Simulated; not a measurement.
**In2Pt: stress in a strained cell**

In2Pt is deformed so: zz strain of -2 %. What stress and forces result, by LAPW, PAW and all-electron datasets made for the crystal?

Computed with an electronic-structure code (DFT PBEsol, scalar-relativistic, unless a step's input says otherwise).

### Step 1. The structure to begin with

It takes space group Fm-3m (No. 225, cubic). The conventional cell has a = 6.364 Å, b = 6.364 Å, c = 6.364 Å, α = 90.00°, β = 90.00°, γ = 90.00°. Around In (site symmetry -43m) lie 4 Pt at 2.76 Å. Around Pt (site symmetry m-3m) lie 8 In at 2.76 Å.

Coordinates:

```
In Pt
1.0
     0.00000    3.18200    3.18200
     3.18200    0.00000    3.18200
     3.18200    3.18200    0.00000
In Pt
2 1
Cartesian
  1.5910 1.5910 1.5910
  4.7730 4.7730 4.7730
  0.0000 0.0000 0.0000
```

Atoms are numbered in the order of the input: In1, In2, Pt3.

### Step 2. The deformed structure

Space group Fm-3m before, I4/mmm after.

### Step 3. Full-potential LAPW

The input, input.yaml:

```yaml
crystal:
  lattice:
    - [0.0, 3.182, 3.11836]
    - [3.182, 0.0, 3.11836]
    - [3.182, 3.182, 0.0]
  atoms:
    - { symbol: In, position: [0.25, 0.25, 0.25] }
    - { symbol: In, position: [0.75, 0.75, 0.75] }
    - { symbol: Pt, position: [0.0, 0.0, 0.0] }
kpoints:
  mp_grid: { grid: [11, 11, 11] }
  band_path:
    path:
      - [0.0, 0.0, 0.0]
      - [0.0, 0.5, 0.5]
      - [0.25, 0.75, 0.5]
      - [0.0, 0.5, 0.0]
      - [0.0, 0.0, 0.0]
      - [0.5, 0.5, 0.0]
      - [0.3801541025, 0.6198458975, 0.0]
      - [-0.3801541025, 0.3801541025, 0.0]
      - [0.0, 0.0, 0.0]
    npoints: 5
scf:
  occupations: { method: fermi_dirac, width: 0.08 }
hamiltonian:
  xc: pbesol
  pseudopotentials: { kind: all_electron, lapw: { basis_error: 0.001 } }
output:
  forces: true
  stress: true
  eigenvalues: true
```

Started as:

```console
> dft run input.yaml --threads 1 --pin off --max-ram 4096MiB --backend cpu --events-out ev --progress --plain --runs-dir out
```

Log:

```text
LAPW: plane waves up to 8.508 Å⁻¹, error target 1.0e-3 eV per atom; small_component_spin mean_spin; In in spheres of 1.363 Å, 21 of its electrons in bands, Dirac shells []; Pt in spheres of 1.375 Å, 42 of its electrons in bands, Dirac shells []
Engine: dft
Pseudopotentials: kind: all_electron
Pseudopotential: In, LAPW, valence charge 21, Koelling and Harmon's equation, gaussian nucleus
Pseudopotential: Pt, LAPW, valence charge 42, Koelling and Harmon's equation, gaussian nucleus
Functional definition: PBEsol
  exchange = pbesol_x
  correlation = pbesol_c
Crystal: 3 atoms, lattice volume = 63.148 Å³
Basis set: ecut = 275.7864458071848 eV, 637 PW (Γ), exchange–correlation at level 2
Bands: 51, of which v1, the nominal top of the filled ones, is band 42 counted from 1 (41 counted from 0)
Symmetry: 16 space group operations
Space group: I4/mmm (ITA 139), of the structure as read, at distance tolerance 4.0e-5 Å
k-points: 126 of 1331
Non-local potential: In, projectors of the file, none
Non-local potential: Pt, projectors of the file, none
Initial density: superposition of atomic densities (chi_scale 0.1, normalization cell, long waves kept (reshape's long-wave potential 0.00 eV rms))
Initial wavefunctions: plane waves of lowest kinetic energy (no species holds an atomic orbital)
Functional: x = pbesol(κ = 0.804, μ = 0.12345679012345678), c = pbesol(β = 0.046)
iter 1 solved again at ethr=2.31e-4 eV; its pass at ethr=1.00e-1 eV (dr2=1.94e-1 eV) is discarded
SCF iter   1: F=—  HF=-820767.061517 eV  |F-HF|=—  |Δ(HF+E_count)|=         —  Δρ=2.10e-2  dr2=1.94e-1  ethr=2.31e-4  ⟨swp⟩=2.9  Hψ=40903  notcnv=0
preconditioner: auto → LDOS  [metal: Δε(μ)=0.026 eV  Ē_g=16.276 eV  σ=0.080 eV  W_gap=0.08  n_scr=26 (ndim 8)  ℏωp=28.0 eV  f_vac=0.090  D(μ)=1.26/eV (n_scr^D=8)  β→1.0]
SCF iter   2: F=—  HF=-820766.955297 eV  |F-HF|=—  |Δ(HF+E_count)|=   1.06e-1  Δρ=5.76e-3  dr2=3.99e-2  ethr=2.31e-4  ⟨swp⟩=2.3  Hψ=19508  notcnv=0
SCF iter   3: F=—  HF=-820766.722525 eV  |F-HF|=—  |Δ(HF+E_count)|=   2.33e-1  Δρ=3.51e-3  dr2=5.48e-3  ethr=4.75e-5  ⟨swp⟩=3.0  Hψ=20276  notcnv=0
iter 4 solved again at ethr=5.70e-7 eV; its pass at ethr=6.52e-6 eV (dr2=4.79e-4 eV) is discarded
SCF iter   4: F=—  HF=-820766.707666 eV  |F-HF|=—  |Δ(HF+E_count)|=         —  Δρ=1.11e-3  dr2=4.79e-4  ethr=5.70e-7  ⟨swp⟩=2.0  Hψ=31470  notcnv=0
the basis was enlarged: its passes take 210.4 KiB over the memory plan, 1 of 1 planned eigensolver slots
SCF iter   5: F=—  HF=-820766.707209 eV  |F-HF|=—  |Δ(HF+E_count)|=   4.57e-4  Δρ=3.05e-4  dr2=3.72e-5  ethr=5.70e-7  ⟨swp⟩=2.0  Hψ=18327  notcnv=0
SCF iter   6: F=—  HF=-820766.707245 eV  |F-HF|=—  |Δ(HF+E_count)|=   3.57e-5  Δρ=7.75e-5  dr2=4.59e-6  ethr=4.43e-8  ⟨swp⟩=2.0  Hψ=18327  notcnv=0
SCF iter   7: F=—  HF=-820766.707239 eV  |F-HF|=—  |Δ(HF+E_count)|=   6.20e-6  Δρ=2.21e-5  dr2=2.26e-7  ethr=5.47e-9  ⟨swp⟩=2.0  Hψ=18327  notcnv=0
SCF iter   8: F=-820766.707239 eV  HF=-820766.707239 eV  |F-HF|=6.75e-9  |Δ(HF+E_count)|=   1.14e-7  Δρ=4.65e-6  dr2=1.30e-8  ethr=2.69e-10  ⟨swp⟩=2.3  Hψ=18368  notcnv=0
SCF 1 converged in 8 iterations: F = -820766.707239 eV  dr2 = 1.30e-8
NSCF: frozen V_eff on 41 k-points
SCF converged after 8 iterations
Free energy (F): -820766.707239 eV
Harris-Foulkes:  -820766.707239 eV  (|F-HF|=6.75e-9)
Internal energy: -820766.681644 eV  (E = F + TS)
E sigma→0 (E₀):  -820766.694441 eV
Entropy (-TS):   -0.025595 eV (-8.532 meV/atom)
Fermi energy:    17.849788 eV
--- Per-component energies (eV) ---
  E_band       = -4671.514720
  E_kinetic    = 904478.132832
  E_xc         = -18115.727696
  E_electrostatic = -1707129.086780  (all electrons and nuclei)
  E_smearing   = -0.025595  (= −TS)
  E_closure    = 0.000000  (closes the sum)
  E_atoms      = -820752.372726  (free atoms, spherical and without spin; not in F)
  Σ components = -820766.707239   (vs F -820766.707239, Δ=0.00e0)
  Basis errors (estimates in eV, not in F): energy 3.5e-4 per atom: plane waves 3.1e-4 (1.7e-4 summed), levels above the bands 2.0e-58, relativity 3.6e-8, radial functions 3.8e-5, core shells 3.0e-7; eigenvalues (radial functions only) 1.4e-6; not estimated: angular momenta, meshes, grids; target (lapw.basis_error) 1.0e-3; muffin-tin radii In 1.363 Å, Pt 1.375 Å
--- Forces (eV/Å), atoms counted from 1 ---
  atom   1  In     0.00000000    -0.00000000    -0.00000000
  atom   2  In    -0.00000000     0.00000000     0.00000000
  atom   3  Pt     0.00000000     0.00000000    -0.00000000
  max |Σ_I F_I| component: 1.39e-17 eV/Å
--- Stress (GPa, compression-positive) ---
        2.451063      -0.000000       0.000000
       -0.000000       2.451063       0.000000
        0.000000       0.000000       3.685157
  P = ⅓ Tr σ = 2.8624 GPa (28.624 kbar)
--- Band table (eV; the first three rows and the last of 126) ---
  k-point 0: bands = ["-285.1246", "-285.1203", "-285.1203", "-285.0915", "-285.0883", "-97.2314", "-97.2302", "-80.5372", "-55.7651", "-55.7599", "-55.7599", "-55.7554", "-55.7533", "-55.7533", "-49.0860", "-49.0633", "-49.0633", "-49.0616", "-49.0448", "-49.0448", "-49.0422", "-34.7567", "-34.7567", "-34.7410", "3.1066", "3.1468", "3.3200", "3.3200", "3.3459", "3.6656", "3.6824", "3.6824", "3.9160", "3.9411", "7.7272", "13.5058", "13.5298", "13.5298", "14.9296", "14.9736", "19.0154", "22.2198", "22.4867", "22.4867", "22.5920", "22.5920", "22.8488", "23.6117", "23.8168", "23.8168", "24.1953"]
  k-point 1: bands = ["-285.1246", "-285.1203", "-285.1203", "-285.0915", "-285.0883", "-97.2314", "-97.2302", "-80.5372", "-55.7649", "-55.7598", "-55.7598", "-55.7556", "-55.7534", "-55.7534", "-49.0860", "-49.0633", "-49.0633", "-49.0616", "-49.0448", "-49.0448", "-49.0422", "-34.7568", "-34.7567", "-34.7410", "3.1227", "3.1620", "3.3214", "3.3277", "3.3502", "3.6610", "3.6758", "3.6788", "3.8992", "3.9224", "7.8351", "13.3860", "13.5606", "13.5724", "14.9075", "14.9509", "19.0260", "20.8403", "21.7262", "21.7323", "23.0485", "23.1118", "23.3275", "23.5912", "24.0289", "24.1695", "25.1864"]
  k-point 2: bands = ["-285.1246", "-285.1203", "-285.1203", "-285.0915", "-285.0883", "-97.2313", "-97.2303", "-80.5372", "-55.7643", "-55.7594", "-55.7594", "-55.7562", "-55.7538", "-55.7538", "-49.0860", "-49.0633", "-49.0633", "-49.0616", "-49.0448", "-49.0448", "-49.0422", "-34.7569", "-34.7567", "-34.7411", "3.1695", "3.2062", "3.3260", "3.3499", "3.3671", "3.6446", "3.6561", "3.6656", "3.8508", "3.8685", "8.1548", "13.0441", "13.6800", "13.6840", "14.8596", "14.9001", "18.2330", "20.1940", "20.9350", "20.9824", "22.8091", "23.1221", "23.4126", "23.7761", "24.7580", "24.8137", "27.4185"]
  k-point 125: bands = ["-285.1246", "-285.1203", "-285.1203", "-285.0915", "-285.0883", "-97.2309", "-97.2307", "-80.5372", "-55.7662", "-55.7606", "-55.7606", "-55.7543", "-55.7526", "-55.7526", "-49.0860", "-49.0633", "-49.0633", "-49.0616", "-49.0448", "-49.0448", "-49.0422", "-34.7568", "-34.7568", "-34.7420", "3.2322", "3.2344", "3.3213", "3.5137", "3.5191", "3.5241", "3.5255", "3.6000", "3.7036", "3.8861", "11.9413", "12.1184", "12.2381", "14.7150", "14.7935", "14.8251", "15.0490", "16.1226", "16.3360", "19.6563", "21.5535", "27.4307", "27.5680", "28.6324", "29.4363", "29.8504", "30.0941"]
```

It took 62 s on 1 thread of Intel Xeon 6975P-C (Granite Rapids), shared host; peak memory 1 GiB.

Result: pressure 2.86 GPa; no gap.

### Step 4. PAW on the default files

The input, input.yaml:

```yaml
crystal:
  lattice:
    - [0.0, 3.182, 3.11836]
    - [3.182, 0.0, 3.11836]
    - [3.182, 3.182, 0.0]
  atoms:
    - { symbol: In, position: [0.25, 0.25, 0.25] }
    - { symbol: In, position: [0.75, 0.75, 0.75] }
    - { symbol: Pt, position: [0.0, 0.0, 0.0] }
kpoints:
  mp_grid: { grid: [11, 11, 11] }
scf:
  occupations: { method: fermi_dirac, width: 0.08 }
hamiltonian:
  xc: pbesol
  pseudopotentials: { kind: paw }
output:
  forces: true
  stress: true
  eigenvalues: true
  efg: { contact_densities: true }
  write_density: true
  write_potential: true
  elf: true
  volumetric_format: npy
```

Started as:

```console
> dft run input.yaml --threads 1 --pin off --max-ram 4096MiB --backend cpu --events-out ev --progress --plain --runs-dir out
```

Log:

```text
In, Pt: output.efg is read without spin–orbit coupling, which moves field gradients at and beside such atoms by some per cent and up to a factor of two; PAW files take it under magnetization.noncollinear and magnetization.spin_orbit
Engine: dft
Pseudopotentials: kind: paw
Pseudopotential: In, paw, valence charge 13, recommended cutoff 420 eV (normal)
Pseudopotential: Pt, paw, valence charge 18, recommended cutoff 420 eV (normal)
Functional definition: PBEsol
  exchange = pbesol_x
  correlation = pbesol_c
Crystal: 3 atoms, lattice volume = 63.148 Å³
Basis set: ecut = 420 eV, 1243 PW (Γ), exchange–correlation on 60×60×64 points (8 copies of the dense FFT grid, shifted against one another)
Bands: 27, of which v1, the nominal top of the filled ones, is band 22 counted from 1 (21 counted from 0)
Symmetry: 16 space group operations
Space group: I4/mmm (ITA 139), of the structure as read, at distance tolerance 4.0e-5 Å
k-points: 126 of 1331
Non-local potential: In, projectors of the file, l = 0: 2, l = 1: 2, l = 2: 2, l = 3: 2
Non-local potential: Pt, projectors of the file, l = 0: 3, l = 1: 2, l = 2: 2, l = 3: 1
PAW form: soft (Blöchl's): semilocal exchange-correlation on the pseudo side does not see the compensation charge
PAW frozen core: In, regenerated for the run's functional, and the local potential with it (the file was generated under x = pbe(κ = 0.804, μ = 0.2195149727645171), c = pbe(β = 0.06672455060314922))
PAW frozen core: Pt, regenerated for the run's functional, and the local potential with it (the file was generated under x = pbe(κ = 0.804, μ = 0.2195149727645171), c = pbe(β = 0.06672455060314922))
PAW one-centre angular grid: In, 590 points (default); XC on 64 Gauss nodes
PAW one-centre angular grid: Pt, 590 points (default); XC on 64 Gauss nodes
Initial density: superposition of atomic densities (neutral atoms: chi_scale 0, normalization atom), corrected by the library's trained network
Initial wavefunctions: pseudopotential atomic-orbital guess
Functional: x = pbesol(κ = 0.804, μ = 0.12345679012345678), c = pbesol(β = 0.046)
SCF iter   1: F=—  HF=-23436.081568 eV  |F-HF|=—  |Δ(HF+E_count)|=         —  Δρ=5.07e-3  dr2=1.54e-2  ethr=1.77e-3  ⟨swp⟩=6.2  Hψ=14215  notcnv=0
preconditioner: auto → LDOS  [metal: Δε(μ)=0.026 eV  Ē_g=14.145 eV  σ=0.080 eV  W_gap=0.08  n_scr=14 (ndim 8)  ℏωp=28.0 eV  f_vac=0.033  D(μ)=1.23/eV (n_scr^D=8)  β→1.0]
SCF iter   2: F=—  HF=-23436.080715 eV  |F-HF|=—  |Δ(HF+E_count)|=   8.53e-4  Δρ=4.06e-3  dr2=8.52e-3  ethr=3.50e-5  ⟨swp⟩=2.0  Hψ=7285  notcnv=0  defer=22
SCF iter   3: F=—  HF=-23436.077321 eV  |F-HF|=—  |Δ(HF+E_count)|=   3.39e-3  Δρ=2.95e-4  dr2=3.76e-5  ethr=1.94e-5  ⟨swp⟩=2.0  Hψ=5633  notcnv=0  defer=22
SCF iter   4: F=—  HF=-23436.077309 eV  |F-HF|=—  |Δ(HF+E_count)|=   1.18e-5  Δρ=3.02e-5  dr2=7.32e-7  ethr=8.55e-8  ⟨swp⟩=2.0  Hψ=6004  notcnv=0  defer=22
iter 5 did not close the SCF: its close was put off for the readings that it lacked (scf_convergence_deferred on its scf_iter line)
SCF iter   5: F=-23436.077309 eV  HF=-23436.077309 eV  |F-HF|=1.54e-8  |Δ(HF+E_count)|=   5.93e-8  Δρ=9.10e-6  dr2=3.60e-8  ethr=1.66e-9  ⟨swp⟩=2.1  Hψ=5532  notcnv=0  defer=22
SCF iter   6: F=-23436.077309 eV  HF=-23436.077309 eV  |F-HF|=1.15e-9  |Δ(HF+E_count)|=   2.13e-9  Δρ=2.06e-6  dr2=2.23e-9  ethr=8.17e-11  ⟨swp⟩=6.9  Hψ=21666  notcnv=0
SCF 1 converged in 6 iterations: F = -23436.077309 eV  dr2 = 2.23e-9
SCF converged after 6 iterations
Free energy (F): -23436.077309 eV
Harris-Foulkes:  -23436.077309 eV  (|F-HF|=1.15e-9)
Internal energy: -23436.051711 eV  (E = F + TS)
E sigma→0 (E₀):  -23436.064510 eV
Entropy (-TS):   -0.025598 eV (-8.533 meV/atom)
Fermi energy:    13.805646 eV
--- Per-component energies (eV) ---
  E_band       = -253.574736
  E_kinetic    = 1129.979685
  E_local      = -4280.318520  (includes V_loc(G=0)·N_el)
  E_nonlocal   = 939.607195
  E_hartree    = 1681.041404
  E_xc         = -689.490061
  E_vxc        = -505.213813  (∫ρ·V_xc dr)
  E_paw        = -17486.093812  (= ΣΔE_a)
  E_vpaw       = -899.713880  (= ΣTr[D̂ρ^β])
  E_aug_tail   = 0.000226  (compensation charges beyond the density's cutoff)
  E_ewald      = -4731.536614
  E_core_change = 0.758786  (= ΣΔE_core)
  E_smearing   = -0.025598  (= −TS)
  E_closure    = 0.000000  (closes the sum)
  Σ components = -23436.077309   (vs F -23436.077309, Δ=0.00e0)
--- Forces (eV/Å), atoms counted from 1 ---
  atom   1  In     0.00000000     0.00000000    -0.00000000
  atom   2  In    -0.00000000    -0.00000000     0.00000000
  atom   3  Pt     0.00000000     0.00000000    -0.00000000
  max |Σ_I F_I| component: 2.78e-17 eV/Å
--- Stress (GPa, compression-positive) ---
        2.435769      -0.000000       0.000000
       -0.000000       2.435769       0.000000
        0.000000       0.000000       3.668761
  P = ⅓ Tr σ = 2.8468 GPa (28.468 kbar)
--- PAW observables at the nuclei: V_zz in 10²¹ V/m², potentials from the cell's mean, atoms counted from 1 ---
  atom   1  In V_zz =    -0.145951   η = 0.0000   by run symmetry: allowed
            electrostatic potential = -7944.851180 V   contact ρ = 1131357.663751 e/Å³
  atom   2  In V_zz =    -0.145951   η = 0.0000   by run symmetry: allowed
            electrostatic potential = -7944.851180 V   contact ρ = 1131357.663751 e/Å³
  atom   3  Pt V_zz =    +0.403410   η = 0.0000   by run symmetry: allowed
            electrostatic potential = -16118.413799 V   contact ρ = 12069464.101156 e/Å³
--- Band table (eV; the first three rows and the last of 126) ---
  k-point 0: bands = ["-84.5876", "-38.8082", "-38.8082", "-38.7917", "-0.9368", "-0.8960", "-0.7232", "-0.7232", "-0.6969", "-0.3771", "-0.3607", "-0.3607", "-0.1266", "-0.1021", "3.6834", "9.4605", "9.4848", "9.4848", "10.8848", "10.9291", "14.9726", "18.1745", "18.4419", "18.4419", "18.5493", "18.5493", "18.8063"]
  k-point 1: bands = ["-84.5876", "-38.8083", "-38.8082", "-38.7918", "-0.9208", "-0.8808", "-0.7219", "-0.7156", "-0.6926", "-0.3818", "-0.3674", "-0.3643", "-0.1435", "-0.1209", "3.7913", "9.3410", "9.5154", "9.5275", "10.8626", "10.9064", "14.9829", "16.7968", "17.6820", "17.6884", "19.0051", "19.0682", "19.2845"]
  k-point 2: bands = ["-84.5876", "-38.8084", "-38.8083", "-38.7918", "-0.8740", "-0.8366", "-0.7172", "-0.6934", "-0.6758", "-0.3981", "-0.3871", "-0.3776", "-0.1919", "-0.1747", "4.1111", "8.9994", "9.6348", "9.6391", "10.8148", "10.8556", "14.1891", "16.1511", "16.8912", "16.9384", "18.7658", "19.0782", "19.3688"]
  k-point 125: bands = ["-84.5876", "-38.8084", "-38.8083", "-38.7926", "-0.8107", "-0.8083", "-0.7222", "-0.5294", "-0.5240", "-0.5190", "-0.5176", "-0.4433", "-0.3390", "-0.1565", "7.8975", "8.0741", "8.1938", "10.6700", "10.7486", "10.7807", "11.0052", "12.0784", "12.2919", "15.6112", "17.5098", "23.3861", "23.5228"]
```

It took 8.3 s on 1 thread of Intel Xeon 6975P-C (Granite Rapids), shared host; peak memory 0.59 GiB.

This run gives: pressure 2.85 GPa; no gap; Vzz In1 -0.15 (η = 0.00), Pt3 0.40 (η = 0.00) (10²¹ V/m²).

The fields are shown in the conventional cell of this run's space group, carried over from its grid by interpolation.

Density in a lattice plane of the grid's cell (edges 4.50 and 6.24 Å, at 0.000 of the third edge), which holds In and Pt.

Values in e/Å³, 12 rows by 8 columns:
```
 6.70  2.60  0.42  0.33  0.46  0.33  0.42  2.60
 0.77  0.46  0.34  1.54  4.71  1.54  0.34  0.46
 0.15  0.15  0.33  3.85 12.29  3.85  0.33  0.15
 0.05  0.07  0.20  1.53  4.72  1.53  0.20  0.07
 0.02  0.03  0.09  0.26  0.46  0.26  0.09  0.03
 0.02  0.02  0.06  0.13  0.18  0.13  0.06  0.02
 0.02  0.03  0.09  0.26  0.46  0.26  0.09  0.03
 0.05  0.07  0.20  1.53  4.72  1.53  0.20  0.07
 0.15  0.15  0.33  3.85 12.29  3.85  0.33  0.15
 0.77  0.46  0.34  1.54  4.71  1.54  0.34  0.46
 6.70  2.60  0.42  0.33  0.46  0.33  0.42  2.60
12.05  5.79  0.53  0.21  0.18  0.21  0.53  5.79
```
Columns run along the first of these edges and rows up along the second, over one cell in 8 and 12 even steps from the bottom left corner. Atoms in the plane (fractional): In at (0.50, 0.75), In at (0.50, 0.25), Pt at (0.00, 0.00).

ELF in the same plane.

Ten even steps from ' ' (0.00) to '@' (0.68):
```
@@@@%%**========------========**%%@@
@@%%**++====--------------====++**%%
**++======------::::::------======++
==========----..      ..----========
========------..      ..------======
::::----------..      ..----------::
......::--------::::::--------::....
      ..::------------------::..    
        ..::--------------::..      
        ..::----======----::..      
        ..::--------------::..      
      ..::------------------::..    
......::--------::::::--------::....
::::----------..      ..----------::
========------..      ..------======
==========----..      ..----========
**++======------::::::------======++
@@%%**++====--------------====++**%%
@@@@%%**========------========**%%@@
@@@@@@##++==++==========++==++##@@@@
```
Columns run along the first of these edges and rows up along the second, over one cell in 18 and 20 even steps from the bottom left corner. Atoms in the plane (fractional): In at (0.50, 0.75), In at (0.50, 0.25), Pt at (0.00, 0.00).

Both are smooth fields of the valence electrons: close to the nuclei they are not physical.

(Continued in part 2 of 2.)
